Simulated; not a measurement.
**InAs: interstitial Li**

What does interstitial Li do to the electrons of InAs (P6_3mc host)? The defect is relaxed in a supercell and its densities are compared with the perfect crystal's.

Program: an electronic-structure code. Level of theory: DFT PBE, scalar-relativistic, plane waves, PAW. These are calculated values, not measurements.

### 1 The system as given

The structure is hexagonal, space group P6_3mc (No. 186). Conventional cell: a = 4.311 Å, b = 4.311 Å, c = 7.089 Å, α = 90.00°, β = 90.00°, γ = 120.00°. In (site symmetry 3m) has 4 As at 2.64 to 2.65 Å in its first shell of neighbours. As (site symmetry 3m) has 4 In at 2.64 to 2.65 Å in its first shell of neighbours.

Coordinates:

```cif
data_structure
_symmetry_space_group_name_H-M 'P6_3mc'
_symmetry_Int_Tables_number 186
_cell_length_a 4.3114
_cell_length_b 4.3114
_cell_length_c 7.0888
_cell_angle_alpha 90.000
_cell_angle_beta 90.000
_cell_angle_gamma 120.000
_cell_volume 114.11
loop_
_atom_site_label
_atom_site_type_symbol
_atom_site_symmetry_multiplicity
_atom_site_Wyckoff_symbol
_atom_site_fract_x
_atom_site_fract_y
_atom_site_fract_z
_atom_site_occupancy
In1 In 2 b 0.66667 0.33333 0.00059 1
As1 As 2 b 0.66667 0.33333 0.37491 1
```

The runs take a perfect supercell of 48 atoms; the defect goes to fractional position (0.667, 0.000, 0.917).

### 2 The perfect supercell

Contents of input.yaml:

```yaml
crystal:
  lattice:
    - [-6.4671, 3.733782, 7.088786]
    - [6.4671, -3.733782, 7.088786]
    - [6.4671, 11.201345, -7.088785]
  atoms:
    - { symbol: In, position: [0.416961, 0.083627, 0.0] }
    - { symbol: In, position: [0.916961, 0.583627, 0.0] }
    - { symbol: In, position: [0.750294, 0.91696, 0.166667] }
    - { symbol: In, position: [0.250294, 0.41696, 0.166667] }
    - { symbol: In, position: [0.083628, 0.750294, 0.333333] }
    - { symbol: In, position: [0.583628, 0.250294, 0.333333] }
    - { symbol: In, position: [0.416961, 0.583627, 0.5] }
    - { symbol: In, position: [0.916961, 0.083627, 0.5] }
    - { symbol: In, position: [0.750294, 0.41696, 0.666667] }
    - { symbol: In, position: [0.250294, 0.91696, 0.666667] }
    - { symbol: In, position: [0.083628, 0.250294, 0.833333] }
    - { symbol: In, position: [0.583628, 0.750294, 0.833333] }
    - { symbol: In, position: [0.833627, 0.166961, 0.0] }
    - { symbol: In, position: [0.333627, 0.666961, 0.0] }
    - { symbol: In, position: [0.16696, 0.000294, 0.166667] }
    - { symbol: In, position: [0.66696, 0.500294, 0.166667] }
    - { symbol: In, position: [0.500294, 0.833628, 0.333333] }
    - { symbol: In, position: [0.000294, 0.333628, 0.333333] }
    - { symbol: In, position: [0.833627, 0.666961, 0.5] }
    - { symbol: In, position: [0.333627, 0.166961, 0.5] }
    - { symbol: In, position: [0.16696, 0.500294, 0.666667] }
    - { symbol: In, position: [0.66696, 0.000294, 0.666667] }
    - { symbol: In, position: [0.500294, 0.333628, 0.833333] }
    - { symbol: In, position: [0.000294, 0.833628, 0.833333] }
    - { symbol: As, position: [0.604123, 0.270789, 0.0] }
    - { symbol: As, position: [0.104123, 0.770789, 0.0] }
    - { symbol: As, position: [0.937456, 0.104122, 0.166667] }
    - { symbol: As, position: [0.437456, 0.604122, 0.166667] }
    - { symbol: As, position: [0.27079, 0.937456, 0.333333] }
    - { symbol: As, position: [0.77079, 0.437456, 0.333333] }
    - { symbol: As, position: [0.604123, 0.770789, 0.5] }
    - { symbol: As, position: [0.104123, 0.270789, 0.5] }
    - { symbol: As, position: [0.937456, 0.604122, 0.666667] }
    - { symbol: As, position: [0.437456, 0.104122, 0.666667] }
    - { symbol: As, position: [0.27079, 0.437456, 0.833333] }
    - { symbol: As, position: [0.77079, 0.937456, 0.833333] }
    - { symbol: As, position: [0.020789, 0.354123, 0.0] }
    - { symbol: As, position: [0.520789, 0.854123, 0.0] }
    - { symbol: As, position: [0.354122, 0.187456, 0.166667] }
    - { symbol: As, position: [0.854122, 0.687456, 0.166667] }
    - { symbol: As, position: [0.687456, 0.02079, 0.333333] }
    - { symbol: As, position: [0.187456, 0.52079, 0.333333] }
    - { symbol: As, position: [0.020789, 0.854123, 0.5] }
    - { symbol: As, position: [0.520789, 0.354123, 0.5] }
    - { symbol: As, position: [0.354122, 0.687456, 0.666667] }
    - { symbol: As, position: [0.854122, 0.187456, 0.666667] }
    - { symbol: As, position: [0.687456, 0.52079, 0.833333] }
    - { symbol: As, position: [0.187456, 0.02079, 0.833333] }
basis:
  ecutwfc: 420
  fft_grid_basis: typed
kpoints:
  mp_grid: { grid: [1, 1, 1] }
hamiltonian:
  xc: pbe
  pseudopotentials: { kind: paw }
scf:
  occupations: { method: gaussian, width: 0.05 }
output:
  forces: true
  stress: false
  eigenvalues: true
  bader: false
  write_density: true
  volumetric_format: npy
```

Command:

```
dft run input.yaml --threads 8 --pin off --max-ram 16384MiB --backend cpu --events-out ev --progress --plain --runs-dir out
```

Output (excerpt; [...] marks lines left out):

```text
Warning: the atoms were moved onto the symmetric positions of the space group found under crystal.symmetry.tolerance 1.0e-5 (fractional; no operation is sought that the atoms, as they stand in a round, miss by more than twice it, and no atom is moved by as much as it), and the run uses [...]
Warning: RAYON_NUM_THREADS=8 ignored (pool sized by the plan → 8); use --threads N
[...]
Pseudopotentials: kind: paw
Pseudopotential: In, paw, valence charge 13, recommended cutoff 420 eV (normal), In.paw
Pseudopotential: As, paw, valence charge 15, recommended cutoff 420 eV (normal), As.paw
Functional definition: PBE
[...]
Crystal: 48 atoms, lattice volume = 1369.369 Å³
Basis set: ecut = 420 eV, 26801 PW (Γ), exchange–correlation on 144×144×200 points (8 copies of the dense FFT grid, shifted against one another)
Bands: 404, of which v1, the nominal top of the filled ones, is band 336 counted from 1 (335 counted from 0)
Symmetry: 48 space group operations
Space group: P63mc (ITA 186), of the structure as read, at distance tolerance 1.1e-4 Å
k-points: 1
[...]
SCF iter   1: F=—  HF=-250905.893421 eV  |F-HF|=—  |Δ(HF+E_count)|=         —  Δρ=3.29e-3  dr2=3.15e-1  ethr=1.77e-3  ⟨swp⟩=6.0  Hψ=1515  notcnv=0  defer=13
[...]
SCF iter   8: F=-250905.780489 eV  HF=-250905.780489 eV  |F-HF|=3.43e-8  |Δ(HF+E_count)|=   1.32e-7  Δρ=1.47e-6  dr2=2.29e-8  ethr=1.49e-11  ⟨swp⟩=10.0  Hψ=1980  notcnv=0
[...]
SCF converged after 8 iterations
Free energy (F): -250905.780489 eV
[...]
E sigma→0 (E₀):  -250905.751317 eV
Entropy (-TS):   -0.058342 eV (-1.215 meV/atom)
Fermi energy:    7.453406 eV
[...]
--- Forces (eV/Å), atoms counted from 1 ---
  atom   1  In    -0.07460754     0.04307468     0.08275524
  atom   2  In    -0.07460754     0.04307468     0.08275524
  atom   3  In    -0.07460754     0.04307468     0.08275524
  atom   4  In    -0.07460754     0.04307468     0.08275524
  atom   5  In    -0.07460754     0.04307468     0.08275524
  atom   6  In    -0.07460754     0.04307468     0.08275524
  atom   7  In    -0.07460754     0.04307468     0.08275524
  atom   8  In    -0.07460754     0.04307468     0.08275524
[...]
--- Band table (eV) ---
[...]
```

It took 3.5 s on 8 threads of Intel Xeon 6975P-C (Granite Rapids), shared host; peak memory 1.9 GiB.

### 3 Relaxing the defect cell

Atoms within 3.2 Å of the site are nudged at random by about 0.03 Å, and the nearest get small starting moments, so that symmetry and spin can break.

input.yaml, as its differences from that of step 2:

```diff
@@ -17,4 +17,4 @@
     - { symbol: In, position: [0.083628, 0.250294, 0.833333] }
-    - { symbol: In, position: [0.583628, 0.750294, 0.833333] }
-    - { symbol: In, position: [0.833627, 0.166961, 0.0] }
+    - { symbol: In, position: [0.5788875137, 0.7513869339, 0.833688512], spin: 0.5 }
+    - { symbol: In, position: [0.8314986926, 0.1655406294, -0.0016804112], spin: 0.5 }
     - { symbol: In, position: [0.333627, 0.666961, 0.0] }
@@ -30,3 +30,3 @@
     - { symbol: In, position: [0.000294, 0.833628, 0.833333] }
-    - { symbol: As, position: [0.604123, 0.270789, 0.0] }
+    - { symbol: As, position: [0.6015770501, 0.275348458, -0.0020777515] }
     - { symbol: As, position: [0.104123, 0.770789, 0.0] }
@@ -41,5 +41,5 @@
     - { symbol: As, position: [0.27079, 0.437456, 0.833333] }
-    - { symbol: As, position: [0.77079, 0.937456, 0.833333] }
+    - { symbol: As, position: [0.766751749, 0.9393265356, 0.8343320407], spin: 0.5 }
     - { symbol: As, position: [0.020789, 0.354123, 0.0] }
-    - { symbol: As, position: [0.520789, 0.854123, 0.0] }
+    - { symbol: As, position: [0.5186381022, 0.8571285742, 0.0004167892] }
     - { symbol: As, position: [0.354122, 0.187456, 0.166667] }
@@ -54,2 +54,5 @@
     - { symbol: As, position: [0.187456, 0.02079, 0.833333] }
+    - { symbol: Li, position: [0.6681852339, 0.0074702411, 0.9205280862], spin: 0.5 }
+magnetization:
+  spin_polarized: true
 basis:
@@ -67,5 +70,10 @@
   stress: false
-  eigenvalues: true
+  eigenvalues: false
   bader: false
-  write_density: true
+  write_density: false
   volumetric_format: npy
+  populations: true
+relax:
+  adjacent_minimum: "off"
+  max_steps: 30
+  f_tol: 0.05
```

Command:

```
dft run input.yaml --threads 8 --pin off --max-ram 16384MiB --backend cpu --events-out ev --progress --plain --runs-dir out
```

Output:

```text
settings of this run that can trade accuracy for cost: output.eigenvalues: false. Do not mix this run's numbers with those of runs without the same settings; the input reference describes each key
Warning: RAYON_NUM_THREADS=8 ignored (pool sized by the plan → 8); use --threads N
Engine: dft, x86_64-unknown-linux-gnu
[... 3 set-up lines as earlier in the session ...]
Pseudopotential: Li, paw, valence charge 3, recommended cutoff 420 eV (normal), Li.paw
[... 1 set-up line as earlier in the session ...]
  parameter kappa = 0.804
  parameter beta = 0.06672455060314922
  exchange = pbe_x(kappa = kappa, mu = beta*pi^2/3)
  correlation = pbe_c(beta = beta)
Crystal: 49 atoms, lattice volume = 1369.369 Å³
Basis set: ecut = 420 eV, 26801 PW (Γ), exchange–correlation on 144×144×200 points (8 copies of the dense FFT grid, shifted against one another)
Bands: 407, of which v1, the nominal top of the filled ones, is band 338 counted from 1 (337 counted from 0)
Symmetry: 1 space group operations
Space group: P1 (ITA 1), of the structure as read, at distance tolerance 1.1e-4 Å
Magnetic group: BNS 1.1 (UNI 1), of the structure as read, at distance tolerance 1.1e-4 Å
k-points: 1
Non-local potential: In, projectors of the file, l = 0: 2, l = 1: 2, l = 2: 2, l = 3: 2
Non-local potential: As, projectors of the file, l = 0: 2, l = 1: 2, l = 2: 3, l = 3: 1
Non-local potential: Li, projectors of the file, l = 0: 3, l = 1: 2, l = 2: 1
PAW form: soft (Blöchl's): semilocal exchange-correlation on the pseudo side does not see the compensation charge
PAW one-centre angular grid: In, 590 points (default); XC on 64 Gauss nodes
PAW one-centre angular grid: As, 590 points (default); XC on 64 Gauss nodes
PAW one-centre angular grid: Li, 110 points (default); XC on 64 Gauss nodes
Initial density: superposition of atomic densities (chi_scale 0.1, normalization cell, long waves kept (reshape's long-wave potential 0.10 eV rms))
Starting moments: Σ|m| = 2 μB on 4 of 49 sites
Initial wavefunctions: pseudopotential atomic-orbital guess
Functional: x = pbe(κ = 0.804, μ = 0.2195149727645171), c = pbe(β = 0.06672455060314922)
SCF iter   1: F=—  HF=-251115.306674 eV  |F-HF|=—  |Δ(HF+E_count)|=         —  Δρ=1.88e-2 (↑1.82e-2 ↓1.88e-2)  dr2=2.68e1  dr2_m=1.07e0  M=0.172 μB ∫|m|=0.243 μB  β_m=0.30  ethr=3.10e-3  ⟨swp⟩=5.5  Hψ=2715  notcnv=0  defer=61
preconditioner: auto → Resta (q_TF=auto, 2.425 Å⁻¹)  ε∞=3.4  [insulator: Δε(μ)=0.860 eV  Ē_g=13.368 eV  σ=0.050 eV  W_gap=0.68  n_scr=316 (ndim 8)  ℏωp=20.9 eV  f_vac=0.027  D(μ)=38.74/eV (n_scr^D=264)  ε∞_Penn≈3.4]
spin=Collinear: Resta preconditioning applied to the charge; magnetization (m = ρ↑ − ρ↓) channel mixes plain (no charge-response kernel on spin).
SCF iter   2: F=—  HF=-251110.601710 eV  |F-HF|=—  |Δ(HF+E_count)|=    4.70e0  Δρ=1.32e-2 (↑1.28e-2 ↓1.32e-2)  dr2=1.09e1  dr2_m=5.33e-1  M=0.118 μB ∫|m|=0.188 μB  β_m=0.30  ethr=3.10e-3  ⟨swp⟩=2.0  Hψ=950  notcnv=0  defer=126
SCF iter   3: F=—  HF=-251108.299513 eV  |F-HF|=—  |Δ(HF+E_count)|=    2.30e0  Δρ=6.54e-3 (↑6.20e-3 ↓6.54e-3)  dr2=9.90e-1  dr2_m=2.66e-1  M=0.106 μB ∫|m|=0.160 μB  β_m=0.30  ethr=1.62e-3  ⟨swp⟩=3.5  Hψ=1148  notcnv=0  defer=126
SCF iter   4: F=—  HF=-251108.295492 eV  |F-HF|=—  |Δ(HF+E_count)|=   4.02e-3  Δρ=3.55e-3 (↑3.33e-3 ↓3.55e-3)  dr2=1.34e-1  dr2_m=1.32e-1  M=0.088 μB ∫|m|=0.133 μB  β_m=0.30  ethr=1.47e-4  ⟨swp⟩=2.0  Hψ=1624  notcnv=0  defer=126
SCF iter   5: F=—  HF=-251108.308967 eV  |F-HF|=—  |Δ(HF+E_count)|=   1.35e-2  Δρ=2.48e-3 (↑2.41e-3 ↓2.48e-3)  dr2=4.83e-2  dr2_m=6.60e-2  M=0.079 μB ∫|m|=0.115 μB  β_m=0.30  ethr=1.99e-5  ⟨swp⟩=2.0  Hψ=1366  notcnv=0  defer=126
SCF iter   6: F=—  HF=-251108.341450 eV  |F-HF|=—  |Δ(HF+E_count)|=   3.25e-2  Δρ=1.71e-3 (↑1.71e-3 ↓1.64e-3)  dr2=9.78e-3  dr2_m=3.29e-2  M=0.071 μB ∫|m|=0.099 μB  β_m=0.30  ethr=7.15e-6  ⟨swp⟩=2.0  Hψ=1427  notcnv=0  defer=126
[... 121 lines left out ...]
    - { symbol: In, position: [0.16873471169698787, 0.5059229622018095, 0.6690595936537163] }
    - { symbol: In, position: [0.6690684557581132, 0.0018935484993233902, 0.6644375293344958] }
    - { symbol: In, position: [0.4978008189548085, 0.3394248343686348, 0.835160227852102] }
    - { symbol: In, position: [0.0033427814337026037, 0.8367553087527295, 0.8352592282317766] }
    - { symbol: As, position: [0.6043836867072923, 0.26913825377545664, 0.0008245804725845185] }
    - { symbol: As, position: [0.10588166307192948, 0.7730721994072535, 0.002183170412204033] }
    - { symbol: As, position: [0.9381917980381275, 0.10358748166967968, 0.16984348554868348] }
    - { symbol: As, position: [0.4387560644107638, 0.6050821584266912, 0.1668659435497246] }
    - { symbol: As, position: [0.2726470005749083, 0.9367269122566406, 0.3357458327411523] }
    - { symbol: As, position: [0.772028521882216, 0.4362020465311302, 0.3345913671051336] }
    - { symbol: As, position: [0.6033991222926038, 0.7687851018465619, 0.5003195810355686] }
    - { symbol: As, position: [0.10699193040063623, 0.27337606941561204, 0.503273594390577] }
    - { symbol: As, position: [0.9389593423865761, 0.6061669286372919, 0.6682920633027413] }
    - { symbol: As, position: [0.4386409568690274, 0.10346643873600375, 0.6693726486760593] }
    - { symbol: As, position: [0.26995462085188315, 0.43988402438458835, 0.835099832882825] }
    - { symbol: As, position: [0.7717896615705848, 0.9399883392166511, 0.8350043270782794] }
    - { symbol: As, position: [0.026048771710607627, 0.3532983107982124, 0.0016409488136356898] }
    - { symbol: As, position: [0.5246270105430685, 0.8545272383112684, -0.0006503594291691062] }
    - { symbol: As, position: [0.3553575216488071, 0.18929074486358816, 0.1731815468690907] }
    - { symbol: As, position: [0.856608998652256, 0.6852925563285222, 0.16744740812497627] }
    - { symbol: As, position: [0.6899857430721603, 0.01867199315231083, 0.33456456845822663] }
    - { symbol: As, position: [0.1903701379927021, 0.5191189382841794, 0.33533921663798516] }
    - { symbol: As, position: [0.017114492529980263, 0.8512094808625983, 0.4969749613760138] }
    - { symbol: As, position: [0.5242623439097998, 0.35299996458115146, 0.5027184700444218] }
    - { symbol: As, position: [0.36015875855950186, 0.6902132365144705, 0.6706039904540956] }
    - { symbol: As, position: [0.8594072144377813, 0.1867307825596939, 0.6682524785982483] }
    - { symbol: As, position: [0.6951219509694562, 0.5138649943921947, 0.8351135792185397] }
    - { symbol: As, position: [0.1942862142500989, 0.019690228926973752, 0.835074455604615] }
    - { symbol: Li, position: [0.5299949632102754, 0.023665507355756288, 0.8351781611877339] }
--- Löwdin populations: 49 sites ---
  site symbol       q [e]    m [muB]
     0     In     12.7819     0.0000
     1     In     12.7155     0.0000
     2     In     12.7175     0.0000
     3     In     12.7160     0.0000
     4     In     12.7169     0.0000
     5     In     12.7168     0.0000
     6     In     12.7175     0.0000
     7     In     12.7160     0.0000
     8     In     12.7156     0.0000
     9     In     12.7817     0.0000
    10     In     12.7169     0.0000
    11     In     12.7842     0.0000
    12     In     12.7455     0.0000
    13     In     12.7174     0.0000
    14     In     12.7169     0.0000
    15     In     12.7006     0.0000
    16     In     12.7184     0.0000
    17     In     12.7184     0.0000
    18     In     12.7169     0.0000
    19     In     12.7006     0.0000
    20     In     12.7174     0.0000
    21     In     12.7454     0.0000
    22     In     12.7462    -0.0000
    23     In     12.6969    -0.0000
    24     As     15.3410    -0.0000
    25     As     15.2531    -0.0000
    26     As     15.2513    -0.0000
    27     As     15.2516    -0.0000
    28     As     15.2536    -0.0000
    29     As     15.2537    -0.0000
    30     As     15.2514    -0.0000
    31     As     15.2515    -0.0000
    32     As     15.2532    -0.0000
    33     As     15.3408    -0.0000
    34     As     15.2506    -0.0000
    35     As     15.3505    -0.0000
    36     As     15.2505    -0.0000
    37     As     15.2670    -0.0000
    38     As     15.2430    -0.0000
    39     As     15.2542    -0.0000
    40     As     15.2550    -0.0000
    41     As     15.2550    -0.0000
    42     As     15.2430    -0.0000
    43     As     15.2542    -0.0000
    44     As     15.2668    -0.0000
    45     As     15.2505    -0.0000
    46     As     15.2375    -0.0000
    47     As     15.2693    -0.0000
    48     Li      2.2847     0.0000
  spilling = 0.001378 (of n_electrons = 675.000000)
settings of this run that can trade accuracy for cost: output.eigenvalues: false. Do not mix this run's numbers with those of runs without the same settings; the input reference describes each key
```

It took 85 s on 8 threads of Intel Xeon 6975P-C (Granite Rapids), shared host; peak memory 3.2 GiB.

```csv
step,energy from step 1 (eV),largest force component (eV/Å)
1,0.000,5.671
2,-1.588,3.252
3,-2.346,1.271
4,-2.613,0.391
5,-2.710,0.241
6,-2.773,0.298
7,-2.842,0.319
8,-2.912,0.298
9,-2.985,0.266
10,-3.045,0.188
11,-3.083,0.089
12,-3.098,0.046
13,-3.099,0.092
14,-3.100,0.070
15,-3.103,0.008
16,-3.103,0.008
```

(Part 1 of 2 ends here.)
